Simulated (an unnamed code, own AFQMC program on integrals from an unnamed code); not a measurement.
# TiO+ (doublet): quantum Monte Carlo beside coupled cluster, def2-TZVPP, part 2 of 2

unnamed code, Gaussian basis, and an in-house AFQMC program on its integrals; all values are calculated; def2-TZVPP, frozen cores. The steps go on from the part before.

### 7 B3LYP (unrestricted)

Input file in.yaml:

```yaml
crystal:
  periodic: [false, false, false]
  atoms:
    - {symbol: Ti, position_ang: [0.000000, 0.000000, 0.000000]}
    - {symbol: O, position_ang: [0.000000, 0.000000, 1.581349]}
basis:
  gaussian: {orbitals: def2-TZVPP}
total_charge: 1
magnetization: {spin_polarized: true, initial_magnetization: 1}
hamiltonian: {xc: {name: B3LYP}}
```

Launch:

```console
$ dft run in.yaml --threads 1 --pin off --events-out ev --progress --plain --max-ram 8192MiB --backend cpu
```

Standard output:

```text
Functional definition: B3LYP
  name "B3LYP"
  cite "Stephens, Devlin, Chabalowski & Frisch, J. Phys. Chem. 98, 11623 (1994) doi:10.1021/j100096a001"
  cite "Becke, Phys. Rev. A 38, 3098 (1988) doi:10.1103/PhysRevA.38.3098"
  cite "Lee, Yang & Parr, Phys. Rev. B 37, 785 (1988) doi:10.1103/PhysRevB.37.785"
  cite "Vosko, Wilk & Nusair, Can. J. Phys. 58, 1200 (1980) doi:10.1139/p80-159"
  parameter a0 = 0.2
  parameter ax = 0.72
  parameter ac = 0.81
  exchange = (1 - a0 - ax)*slater_x + ax*b88_x + a0*exact_x
  correlation = (1 - ac)*vwn_rpa_c + ac*lyp_c
649 factors; their error is unknown
mean field evaluation 1: about -25119.1083 eV, gradient 9.9e1 eV
mean field evaluation 2: about -24715.3003 eV, gradient 2.7e2 eV
mean field evaluation 4: about -25151.3210 eV, gradient 2.5e1 eV
mean field evaluation 8: about -25153.8888 eV, gradient 9.8e-2 eV
mean field evaluation 16: about -25154.4519 eV, gradient 3.1e0 eV
mean field evaluation 32: about -25153.9949 eV, gradient 7.3e-2 eV
mean field evaluation 64: about -25154.1606 eV, gradient 1.5e0 eV
mean field -25155.90993044 eV, -924.4626386554 hartree, gradient 2.0e-5 eV, S^2 0.759214; 6 other end points of the search recorded, 0 dependent functions left out
reference -25155.91011881 eV, -924.4626455778 hartree; 15, 14 occupied and 80, 81 virtual orbitals, 649 factors
Total energy: -25155.91011881 eV, -924.4626455778 hartree
```

Run time: 15 s. Hardware: 1 thread of AMD EPYC 7R13 (Zen 3), shared host; peak memory 1.8 GiB.

From the report: ⟨S²⟩ of the determinant 0.759 (pure doublet: 0.75).

### 8 wB97M-V (unrestricted)

in.yaml, as its differences from that of step 7:

```diff
@@ -9,2 +9,3 @@
 magnetization: {spin_polarized: true, initial_magnetization: 1}
-hamiltonian: {xc: {name: B3LYP}}
+hamiltonian: {xc: {name: wB97M-V}}
+output: {orbitals: {seedname: orbitals}}
```

The command is unchanged.

Standard output:

```text
Functional definition: wB97M-V
  name "wB97M-V"
  cite "Mardirossian & Head-Gordon, J. Chem. Phys. 144, 214110 (2016) doi:10.1063/1.4952647"
  cite "Becke, J. Chem. Phys. 107, 8554 (1997) doi:10.1063/1.475007"
  cite "Vydrov & Van Voorhis, J. Chem. Phys. 133, 244103 (2010) doi:10.1063/1.3521275"
  # Of w^i u^j: cxij and so on, Table III.
  parameter omega = 0.3/bohr
  parameter cx = 0.15
  parameter cx01 = 1.007
  parameter cx10 = 0.259
  parameter css00 = 0.443
  parameter css04 = -1.437
  parameter css10 = -4.535
  parameter css20 = -3.390
  parameter css43 = 4.278
  parameter cos00 = 1.000
  parameter cos10 = 1.358
  parameter cos20 = 2.924
  parameter cos21 = -8.812
  parameter cos60 = -1.390
  parameter cos61 = 9.142
  parameter b = 6.0
  parameter c = 0.01
  gx(w, u) = 1 - cx + cx01*u + cx10*w
  gss(w, u) = css00 + css04*u^4 + css10*w + css20*w^2 + css43*w^4*u^3
  gos(w, u) = cos00 + cos10*w + (cos20 + cos21*u)*w^2 + (cos60 + cos61*u)*w^6
  exchange = spin_sum(e_x_unif_sr(omega)*gx(b97_w, b97_u_x)) + cx*exact_x_sr(omega) + exact_x_lr(omega)
  correlation = spin_sum(e_c_pw_mod_same_spin*gss(b97_w, b97_u_same))
      + integral(e_c_pw_mod_opposite_spin*gos(b97_w_opposite, b97_u_opposite)) + vv10(b, c)
615 factors; their error is unknown
107 factors; integrals over basis functions are off by at most 1.6e-4 eV
mean field evaluation 1: about -25119.3113 eV, gradient 9.2e1 eV
mean field evaluation 2: about -24770.0793 eV, gradient 2.8e2 eV
mean field evaluation 4: about -25151.3399 eV, gradient 8.2e0 eV
mean field evaluation 8: about -25151.5439 eV, gradient 3.1e-1 eV
mean field evaluation 16: about -25153.4217 eV, gradient 1.7e-1 eV
mean field -25153.42256648 eV, -924.3712297159 hartree, gradient 2.5e-5 eV, S^2 0.759077; 1 other end points of the search recorded, 0 dependent functions left out
reference -25153.42261192 eV, -924.3712313860 hartree; 15, 14 occupied and 80, 81 virtual orbitals, 615 factors
Total energy: -25153.42261192 eV, -924.3712313860 hartree
```

Run time: 11 s. Hardware: 1 thread of AMD EPYC 7R13 (Zen 3), shared host; peak memory 1.8 GiB.

From the report: ⟨S²⟩ of the determinant 0.759 (pure doublet: 0.75).

### 9 B2PLYP (unrestricted)

in.yaml, as its differences from that of step 8:

```diff
@@ -9,3 +9,3 @@
 magnetization: {spin_polarized: true, initial_magnetization: 1}
-hamiltonian: {xc: {name: wB97M-V}}
-output: {orbitals: {seedname: orbitals}}
+hamiltonian: {xc: {name: B2PLYP}}
+correlation: {electrons: outside_noble_gas}
```

Launched as before.

Standard output:

```text
Functional definition: B2PLYP
  name "B2PLYP"
  cite "Grimme, J. Chem. Phys. 124, 034108 (2006) doi:10.1063/1.2148954"
  cite "Becke, Phys. Rev. A 38, 3098 (1988) doi:10.1103/PhysRevA.38.3098"
  cite "Lee, Yang & Parr, Phys. Rev. B 37, 785 (1988) doi:10.1103/PhysRevB.37.785"
  parameter a = 0.53
  parameter c = 0.27
  exchange = (1 - a)*b88_x + a*exact_x
  correlation = (1 - c)*lyp_c + c*(mp2_os + mp2_ss)
647 factors; integrals over basis functions are off by at most 9.0e-4 eV
mean field evaluation 1: about -25112.5169 eV, gradient 8.9e1 eV
mean field evaluation 2: about -25112.6431 eV, gradient 8.9e1 eV
mean field evaluation 4: about -25134.9068 eV, gradient 4.8e1 eV
mean field evaluation 8: about -25142.3453 eV, gradient 6.3e-1 eV
mean field evaluation 16: about -25142.9776 eV, gradient 3.6e0 eV
mean field evaluation 32: about -25066.2217 eV, gradient 8.7e1 eV
mean field -25144.29191116 eV, -924.0356843219 hartree, gradient 2.6e-6 eV, S^2 0.773053; 0 other end points of the search recorded, 0 dependent functions left out
10 core orbitals not correlated: weight in the atoms' cores, before any rotation towards them, 0.975 or more for the frozen orbitals, at most 0.021 for the correlated occupied ones
reference -25144.29202446 eV, -924.0356884855 hartree; 5, 4 occupied and 80, 81 virtual orbitals, 647 factors
second order -13.67169536 eV of doubles, -0.00000000 eV of singles
Total energy: -25147.98338220 eV, -924.1713433806 hartree
```

It took 6 s on 1 thread of AMD EPYC 7R13 (Zen 3), shared host; peak memory 1.8 GiB.

From the report: ⟨S²⟩ of the determinant 0.773 (pure doublet: 0.75).

### 10 Phaseless AFQMC, CISD trial on UHF

It reads the integrals that the CCSD(T) run on this determinant wrote.

Launch:

```console
$ afqmc ham --method phaseless --trial cisd --walkers 800 --populations 20 --least-time 60 --time-step 0.005 --steps-per-block 50 --equilibration-blocks 40 --max-blocks 4000 --target-error 0.00018 --factor-cut 1e-05 --start spin_pure --seed 1053 --release-times 0.24,0.5,1,1.5 --release-step 0.02 --release-every 3 --taylor-order 6
```

Standard output:

```text
orbitals 85  electrons 5 4  factors 622 of 647
reference energy -923.06272877 Eh
CCSD correlation -0.33161297 Eh in 17 cycles, weight of the determinant in the CISD state 0.8028
energy of the start -923.376422 Eh
 block  time / (1/Eh)  mean weight  energy / Eh
     1     0.250  1.0008  -923.391957
     2     0.500  1.0009  -923.403553
     3     0.750  1.0006  -923.409819
     4     1.000  0.9997  -923.413305
     5     1.250  0.9994  -923.418178
     6     1.500  0.9998  -923.417842
     7     1.750  0.9991  -923.422017
     8     2.000  1.0004  -923.418883
     9     2.250  1.0000  -923.422240
    10     2.500  1.0003  -923.416788
    11     2.750  0.9991  -923.418030
    21     5.250  1.0007  -923.433482
    31     7.750  0.9994  -923.424369
    41    10.250  1.0001  -923.424034
    51    12.750  1.0006  -923.413937
    61    15.250  1.0005  -923.426741
    71    17.750  1.0001  -923.430467
    81    20.250  1.0003  -923.425884
    91    22.750  0.9998  -923.423812
   101    25.250  0.9995  -923.430661
   111    27.750  0.9995  -923.423625
   121    30.250  1.0008  -923.426550
   131    32.750  0.9982  -923.420386
   141    35.250  0.9992  -923.421056
   151    37.750  0.9995  -923.421552
   161    40.250  1.0018  -923.427063
   171    42.750  1.0010  -923.422983
   181    45.250  0.9996  -923.416901
   191    47.750  0.9999  -923.417026
   201    50.250  1.0006  -923.425123
   211    52.750  0.9987  -923.424580
   221    55.250  1.0006  -923.427987
   231    57.750  1.0004  -923.423617
   241    60.250  0.9993  -923.420990
   251    62.750  1.0001  -923.426197
   261    65.250  1.0002  -923.424050
   271    67.750  0.9992  -923.428658
   281    70.250  1.0009  -923.432429
   291    72.750  0.9992  -923.425211
   301    75.250  0.9999  -923.420669
   311    77.750  0.9994  -923.417528
   321    80.250  1.0015  -923.422966
   331    82.750  0.9990  -923.422304
   341    85.250  1.0002  -923.422368
   351    87.750  0.9990  -923.419397
   361    90.250  0.9994  -923.420799
   371    92.750  0.9999  -923.418684
   381    95.250  0.9993  -923.414574
   391    97.750  0.9993  -923.423651
   401   100.250  0.9994  -923.420632
   411   102.750  0.9988  -923.438651
error from the spread of 20 populations
released: time / (1/Eh)  energy / Eh  error  mean overlap
  0.24  -923.423059  0.000542  0.9972
  0.50  -923.423013  0.000431  0.9980
  1.00  -923.423312  0.000465  0.9925
  1.50  -923.422674  0.000599  0.9937
energy -923.422904 +/- 0.000391 Eh
```

Energy -25127.6173 ± 0.0107 eV. Caveats: constraint bias not in the error; error above the target.

### 11 AFQMC on the ladder

On the UHF determinant, counted from CCSDT(Q) (a yardstick, not exact):

```
                                               level  energy (eV)  from CCSDT(Q) (meV)  statistical error (meV)
                                                  HF  -25117.8164              +9898.8                                  
                                                 MP2  -25126.8396               +875.7                                  
                                                CCSD  -25126.8401               +875.2                                  
                                             CCSD(T)  -25127.5356               +179.6                                  
                                            CCSDT(Q)  -25127.7153                  0.0                                  
Phaseless AFQMC, CISD trial, step 0.005, 800 walkers  -25127.6173                +98.0                     10.7
```

The functionals' totals stand on their own zeros and serve differences with other points: PBE -25147.743 eV; r2SCAN -25153.886 eV; PBE0 -25147.871 eV; B3LYP -25155.910 eV; wB97M-V -25153.423 eV; B2PLYP -25147.983 eV.

### 12 Results

This closing draws on all 2 parts.

| quantity | value |
| --- | --- |
| CCSD(T) on UHF from CCSDT(Q) | +179.6 meV |
| Phaseless AFQMC, CISD trial on UHF from CCSDT(Q) | +98.0 ± 10.7 meV |

**Reading.** On UHF the phaseless walk with the CISD trial lies +98.0 meV from CCSDT(Q), 9 times its error bar. Error bars are statistical and leave out the constraint, the time step and what remains of the start.
